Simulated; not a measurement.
# C₂H₁₀AsB: one molecule under many settings

How do the results and run time of C₂H₁₀AsB respond when the settings are drawn wide?

Computed with an electronic-structure code, Gaussian basis. Level: the settings change from run to run.

### Step 1. The molecule

The structure was relaxed beforehand with PBE0-D4 in a triple-zeta def2 set.

SMILES `C[BH-](C)[AsH3+]`, 14 atoms, charge 0, spin multiplicity 1.

Atoms are counted from 1 here; the program's logs count them from 0.

Bond lengths: C1–B2 1.605 Å, C1–H5 1.095 Å, C1–H6 1.097 Å, C1–H7 1.096 Å, B2–C3 1.605 Å, B2–As4 2.152 Å, B2–H8 1.218 Å, C3–H9 1.097 Å, C3–H10 1.095 Å, C3–H11 1.096 Å, As4–H12 1.509 Å, As4–H13 1.512 Å, As4–H14 1.509 Å. Angles: B2–C1–H5 114.8°, B2–C1–H6 107.6°, B2–C1–H7 113.6°, H5–C1–H6 106.2°, H5–C1–H7 107.8°, H6–C1–H7 106.2°, C1–B2–C3 117.1°, C1–B2–As4 105.3°, C1–B2–H8 114.8°, C3–B2–As4 105.3°, C3–B2–H8 114.8°, As4–B2–H8 96.3°, B2–C3–H9 107.6°, B2–C3–H10 114.8°, B2–C3–H11 113.6°, H9–C3–H10 106.2°, H9–C3–H11 106.2°, H10–C3–H11 107.8° and more.

### Step 2. B2PLYP/def2-TZVPP

This run has coordinates scaled by 0.92, a point charge of -1.00 e beside it, high accuracy.

in.yaml reads:

```yaml
crystal:
  periodic: [false, false, false]
  atoms:
    - {symbol: C, position_ang: [-0.517631, 0.814128, -1.182073]}
    - {symbol: B, position_ang: [-0.413239, 0.318363, 0.205257]}
    - {symbol: C, position_ang: [0.649102, 0.901534, 1.049438]}
    - {symbol: As, position_ang: [0.043491, -1.601123, 0.041016]}
    - {symbol: H, position_ang: [-1.194984, 0.333940, -1.751955]}
    - {symbol: H, position_ang: [-0.816885, 1.776799, -1.140469]}
    - {symbol: H, position_ang: [0.359785, 0.813376, -1.678727]}
    - {symbol: H, position_ang: [-1.394953, 0.166300, 0.724632]}
    - {symbol: H, position_ang: [0.413174, 1.868977, 1.211966]}
    - {symbol: H, position_ang: [0.744920, 0.479321, 1.958666]}
    - {symbol: H, position_ang: [1.557680, 0.903034, 0.612406]}
    - {symbol: H, position_ang: [0.153096, -2.359467, 1.198669]}
    - {symbol: H, position_ang: [1.227120, -2.010131, -0.565390]}
    - {symbol: H, position_ang: [-0.822546, -2.431824, -0.656938]}
basis:
  gaussian: {orbitals: def2-TZVPP, point_charges: [{charge: -1.00, position_ang: [5.343, -0.283, -0.587]}]}
hamiltonian: {xc: {name: B2PLYP}}
accuracy: high
output: {forces: true}
```

On the command line:

```bash
$ dft run in.yaml --threads 4 --pin off --events-out ev --progress --plain --max-ram 10444MiB
```

Standard output (excerpt; [...] marks lines left out):

```text
Functional definition: B2PLYP
  name "B2PLYP"
  cite "Grimme, J. Chem. Phys. 124, 034108 (2006) doi:10.1063/1.2148954"
  cite "Becke, Phys. Rev. A 38, 3098 (1988) doi:10.1103/PhysRevA.38.3098"
  cite "Lee, Yang & Parr, Phys. Rev. B 37, 785 (1988) doi:10.1103/PhysRevB.37.785"
[...]
4900 factors; integrals over basis functions are off by at most 2.8e-8 eV
[...]
mean field -63733.39012017 eV, -2342.1588868729 hartree, gradient 7.1e-8 eV, S^2 0.000000; 0 other end points of the search recorded, 0 dependent functions left out
12 core orbitals not correlated: weight in the atoms' cores, before any rotation towards them, 1.000 or more for the frozen orbitals, at most 0.000 for the correlated occupied ones
reference -63733.39015131 eV, -2342.1588880171 hartree; 18, 18 occupied and 251, 251 virtual orbitals, 4900 factors
second order -25.63257185 eV of doubles, -0.00000000 eV of singles
[...]
Total energy: -63740.31094571 eV, -2342.4132225202 hartree
Atom 0 at    -0.517631     0.814128    -1.182073 Å, force    -0.150185     0.017758    -0.292310 eV/Å
Atom 1 at    -0.413239     0.318363     0.205257 Å, force    -0.537477    -1.534827     0.420954 eV/Å
Atom 2 at     0.649102     0.901534     1.049438 Å, force     0.110332    -0.006073     0.176286 eV/Å
Atom 3 at     0.043491    -1.601123     0.041016 Å, force    -0.087710     1.787963     0.098507 eV/Å
Atom 4 at    -1.194984     0.333940    -1.751955 Å, force    -2.467673    -1.699617    -2.138873 eV/Å
Atom 5 at    -0.816885     1.776799    -1.140469 Å, force    -1.061953     3.480700     0.058346 eV/Å
Atom 6 at     0.359785     0.813376    -1.678727 Å, force     3.126597     0.003601    -1.763544 eV/Å
Atom 7 at    -1.394953     0.166300     0.724632 Å, force    -2.429863    -0.120924     1.239945 eV/Å
Atom 8 at     0.413174     1.868977     1.211966 Å, force    -0.781153     3.505028     0.631013 eV/Å
Atom 9 at     0.744920     0.479321     1.958666 Å, force     0.419073    -1.468909     3.306031 eV/Å
Atom 10 at     1.557680     0.903034     0.612406 Å, force     3.250231    -0.003923    -1.490850 eV/Å
Atom 11 at     0.153096    -2.359467     1.198669 Å, force     0.177199    -1.522318     2.514702 eV/Å
Atom 12 at     1.227120    -2.010131    -0.565390 Å, force     2.469290    -0.674075    -1.261066 eV/Å
Atom 13 at    -0.822546    -2.431824    -0.656938 Å, force    -1.959347    -1.709258    -1.500076 eV/Å
Dipole moment:     0.412219    -0.632794    -0.091278 e Å
```

It took 2.3 min on 4 threads of Arm Neoverse N1, shared host; peak memory 2.5 GiB.

Largest force 3.681 eV/Å, dipole 3.65 D.

### Step 3. BHLYP/aug-cc-pVDZ

Options: a point charge of -1.00 e beside it, the search for lower states set to off.

in.yaml reads:

```yaml
crystal:
  periodic: [false, false, false]
  atoms:
    - {symbol: C, position_ang: [-0.562643, 0.884922, -1.284862]}
    - {symbol: B, position_ang: [-0.449173, 0.346047, 0.223106]}
    - {symbol: C, position_ang: [0.705545, 0.979928, 1.140694]}
    - {symbol: As, position_ang: [0.047273, -1.740351, 0.044583]}
    - {symbol: H, position_ang: [-1.298896, 0.362979, -1.904299]}
    - {symbol: H, position_ang: [-0.887919, 1.931303, -1.239640]}
    - {symbol: H, position_ang: [0.391071, 0.884104, -1.824704]}
    - {symbol: H, position_ang: [-1.516253, 0.180761, 0.787644]}
    - {symbol: H, position_ang: [0.449102, 2.031497, 1.317354]}
    - {symbol: H, position_ang: [0.809696, 0.521001, 2.128985]}
    - {symbol: H, position_ang: [1.693131, 0.981559, 0.665658]}
    - {symbol: H, position_ang: [0.166409, -2.564638, 1.302901]}
    - {symbol: H, position_ang: [1.333826, -2.184925, -0.614555]}
    - {symbol: H, position_ang: [-0.894072, -2.643286, -0.714063]}
basis:
  gaussian: {orbitals: aug-cc-pVDZ, point_charges: [{charge: -1.00, position_ang: [5.955, 0.491, 0.604]}]}
hamiltonian: {xc: {name: BHLYP}}
scf: {lower_state_search: off}
output: {forces: true}
```

Same command.

Standard output (excerpt; [...] marks lines left out):

```text
Functional definition: BHLYP
  name "BHLYP"
  cite "Becke, J. Chem. Phys. 98, 1372 (1993) doi:10.1063/1.464304"
  cite "Becke, Phys. Rev. A 38, 3098 (1988) doi:10.1103/PhysRevA.38.3098"
  cite "Lee, Yang & Parr, Phys. Rev. B 37, 785 (1988) doi:10.1103/PhysRevB.37.785"
[...]
1969 factors; integrals over basis functions are off by at most 1.0e-3 eV
[...]
mean field -63751.49096114 eV, -2342.8240805091 hartree, gradient 6.0e-6 eV, S^2 0.000000; 0 other end points of the search recorded, 0 dependent functions left out
[...]
reference -63751.49125762 eV, -2342.8240914047 hartree; 30, 30 occupied and 165, 165 virtual orbitals, 1969 factors
Total energy: -63751.49125762 eV, -2342.8240914047 hartree
Atom 0 at    -0.562643     0.884922    -1.284862 Å, force    -0.010892     0.063210    -0.059983 eV/Å
[...]
Atom 6 at     0.391071     0.884104    -1.824704 Å, force    -0.037332    -0.004572     0.042985 eV/Å
Atom 7 at    -1.516253     0.180761     0.787644 Å, force    -0.059608     0.027390    -0.020971 eV/Å
Atom 8 at     0.449102     2.031497     1.317354 Å, force     0.001537    -0.001281     0.006017 eV/Å
Atom 9 at     0.809696     0.521001     2.128985 Å, force     0.019167     0.013804    -0.035068 eV/Å
Atom 10 at     1.693131     0.981559     0.665658 Å, force    -0.046301    -0.009605     0.103018 eV/Å
Atom 11 at     0.166409    -2.564638     1.302901 Å, force    -0.037931     0.059653    -0.049590 eV/Å
Atom 12 at     1.333826    -2.184925    -0.614555 Å, force    -0.097446     0.067030     0.052608 eV/Å
Atom 13 at    -0.894072    -2.643286    -0.714063 Å, force    -0.020895     0.021222     0.023628 eV/Å
Dipole moment:     0.405040    -0.609479    -0.034572 e Å
Checks for a lower state left out: stability, starts, cluster_reference, orbital_swaps, neighbouring_geometries, increment
```

Wall time 7.5 s (4 threads of Arm Neoverse N1, shared host); peak memory 0.62 GiB.

Largest force 0.635 eV/Å, dipole 3.52 D.

### Step 4. r2SCAN50/pcseg-2

Set apart from the defaults: D4 dispersion.

Changes to in.yaml since step 3:

```diff
@@ -18,5 +18,3 @@
 basis:
-  gaussian: {orbitals: aug-cc-pVDZ, point_charges: [{charge: -1.00, position_ang: [5.955, 0.491, 0.604]}]}
-hamiltonian: {xc: {name: BHLYP}}
-scf: {lower_state_search: off}
-output: {forces: true}
+  gaussian: {orbitals: pcseg-2}
+hamiltonian: {xc: {name: r2SCAN50}, dispersion: d4}
```

Same command.

Standard output (excerpt; [...] marks lines left out):

```text
Functional definition: r2SCAN50
  name "r2SCAN50"
  cite "Bursch, Neugebauer, Ehlert & Grimme, J. Chem. Phys. 156, 134105 (2022) doi:10.1063/5.0086040"
  cite "Furness, Kaplan, Ning, Perdew & Sun, J. Phys. Chem. Lett. 11, 8208 (2020) doi:10.1021/acs.jpclett.0c02405"
  cite "Furness, Kaplan, Ning, Perdew & Sun, J. Phys. Chem. Lett. 11, 9248 (2020) doi:10.1021/acs.jpclett.0c03077"
  parent r2scan
[...]
1529 factors; their error is unknown
[...]
mean field -63753.12793640 eV, -2342.8842382406 hartree, gradient 8.0e-6 eV, S^2 0.000000; 0 other end points of the search recorded, 0 dependent functions left out
reference -63753.12794792 eV, -2342.8842386637 hartree; 30, 30 occupied and 243, 243 virtual orbitals, 1529 factors
Total energy: -63753.22159768 eV, -2342.8876802290 hartree
```

Wall time 9 s (4 threads of Arm Neoverse N1, shared host); peak memory 0.61 GiB.

### Step 5. wB97X/6-31G

This run has finite nuclei, high accuracy, the search for lower states set to full.

Changes to in.yaml since step 4:

```diff
@@ -18,3 +18,5 @@
 basis:
-  gaussian: {orbitals: pcseg-2}
-hamiltonian: {xc: {name: r2SCAN50}, dispersion: d4}
+  gaussian: {orbitals: 6-31G, nuclear_model: gaussian}
+hamiltonian: {xc: {name: wB97X}}
+accuracy: high
+scf: {lower_state_search: full}
```

Launched as before.

Standard output (excerpt; [...] marks lines left out):

```text
Functional definition: wB97X
  name "wB97X"
  cite "Chai & Head-Gordon, J. Chem. Phys. 128, 084106 (2008) doi:10.1063/1.2834918"
  cite "Becke, J. Chem. Phys. 107, 8554 (1997) doi:10.1063/1.475007"
[...]
  # The coefficients of nought are those of the uniform gas.
[...]
      + exact_x_lr(omega)
[...]
      + integral(e_c_pw_opposite_spin*poly(b97_u_opposite, 1, cos1, cos2, cos3, cos4))
1852 factors; integrals over basis functions are off by at most 6.4e-9 eV
401 factors; integrals over basis functions are off by at most 2.5e-9 eV
[...]
mean field -63743.68879512 eV, -2342.5373561964 hartree, gradient 9.2e-8 eV, S^2 0.000000; 0 other end points of the search recorded, 0 dependent functions left out
reference -63743.68879216 eV, -2342.5373560877 hartree; 30, 30 occupied and 46, 46 virtual orbitals, 1852 factors
Total energy: -63743.68879216 eV, -2342.5373560877 hartree
```

Wall time 16 s (4 threads of Arm Neoverse N1, shared host); peak memory 0.56 GiB.

### Step 6. CAM-B3LYP/cc-pVTZ

This run has coordinates scaled by 0.96, finite nuclei, D4 dispersion, the search for lower states set to off.

in.yaml reads:

```yaml
crystal:
  periodic: [false, false, false]
  atoms:
    - {symbol: C, position_ang: [-0.540137, 0.849525, -1.233468]}
    - {symbol: B, position_ang: [-0.431206, 0.332205, 0.214182]}
    - {symbol: C, position_ang: [0.677324, 0.940731, 1.095066]}
    - {symbol: As, position_ang: [0.045382, -1.670737, 0.042799]}
    - {symbol: H, position_ang: [-1.246940, 0.348460, -1.828127]}
    - {symbol: H, position_ang: [-0.852402, 1.854051, -1.190055]}
    - {symbol: H, position_ang: [0.375428, 0.848740, -1.751715]}
    - {symbol: H, position_ang: [-1.455603, 0.173531, 0.756138]}
    - {symbol: H, position_ang: [0.431138, 1.950237, 1.264660]}
    - {symbol: H, position_ang: [0.777308, 0.500161, 2.043826]}
    - {symbol: H, position_ang: [1.625406, 0.942297, 0.639032]}
    - {symbol: H, position_ang: [0.159752, -2.462052, 1.250785]}
    - {symbol: H, position_ang: [1.280473, -2.097528, -0.589972]}
    - {symbol: H, position_ang: [-0.858309, -2.537555, -0.685501]}
basis:
  gaussian: {orbitals: cc-pVTZ, nuclear_model: gaussian}
hamiltonian: {xc: {name: CAM-B3LYP}, dispersion: d4}
scf: {lower_state_search: off}
output: {forces: true}
```

Launched as before.

Standard output (excerpt; [...] marks lines left out):

```text
Functional definition: CAM-B3LYP
  name "CAM-B3LYP"
  cite "Yanai, Tew & Handy, Chem. Phys. Lett. 393, 51 (2004) doi:10.1016/j.cplett.2004.06.011"
  cite "Iikura, Tsuneda, Yanai & Hirao, J. Chem. Phys. 115, 3540 (2001) doi:10.1063/1.1383587"
  cite "Becke, Phys. Rev. A 38, 3098 (1988) doi:10.1103/PhysRevA.38.3098"
  cite "Lee, Yang & Parr, Phys. Rev. B 37, 785 (1988) doi:10.1103/PhysRevB.37.785"
  cite "Vosko, Wilk & Nusair, Can. J. Phys. 58, 1200 (1980) doi:10.1139/p80-159"
[...]
  # Exact exchange under (alpha + beta erf(omega r))/r, Becke's under what is left of 1/r.
[...]
1548 factors; their error is unknown
410 factors; integrals over basis functions are off by at most 9.0e-6 eV
[...]
mean field -63757.27928938 eV, -2343.0367976486 hartree, gradient 6.7e-6 eV, S^2 0.000000; 0 other end points of the search recorded, 0 dependent functions left out
[...]
Atom 6 at     0.375428     0.848740    -1.751715 Å, force     1.342305     0.003019    -0.770171 eV/Å
Atom 7 at    -1.455603     0.173531     0.756138 Å, force    -0.937028    -0.026043     0.490565 eV/Å
Atom 8 at     0.431138     1.950237     1.264660 Å, force    -0.313717     1.473988     0.271142 eV/Å
Atom 9 at     0.777308     0.500161     2.043826 Å, force     0.167239    -0.628672     1.407342 eV/Å
Atom 10 at     1.625406     0.942297     0.639032 Å, force     1.398623     0.007103    -0.663068 eV/Å
Atom 11 at     0.159752    -2.462052     1.250785 Å, force     0.087897    -0.615760     1.040091 eV/Å
Atom 12 at     1.280473    -2.097528    -0.589972 Å, force     1.037939    -0.288310    -0.534253 eV/Å
Atom 13 at    -0.858309    -2.537555    -0.685501 Å, force    -0.785922    -0.680738    -0.622587 eV/Å
Dipole moment:     0.163133    -0.640726    -0.060439 e Å
Checks for a lower state left out: stability, starts, cluster_reference, orbital_swaps, neighbouring_geometries, increment
```

Wall time 9 s (4 threads of Arm Neoverse N1, shared host); peak memory 1 GiB.

Largest force 1.550 eV/Å, dipole 3.19 D.

[end of part 1 of 2]
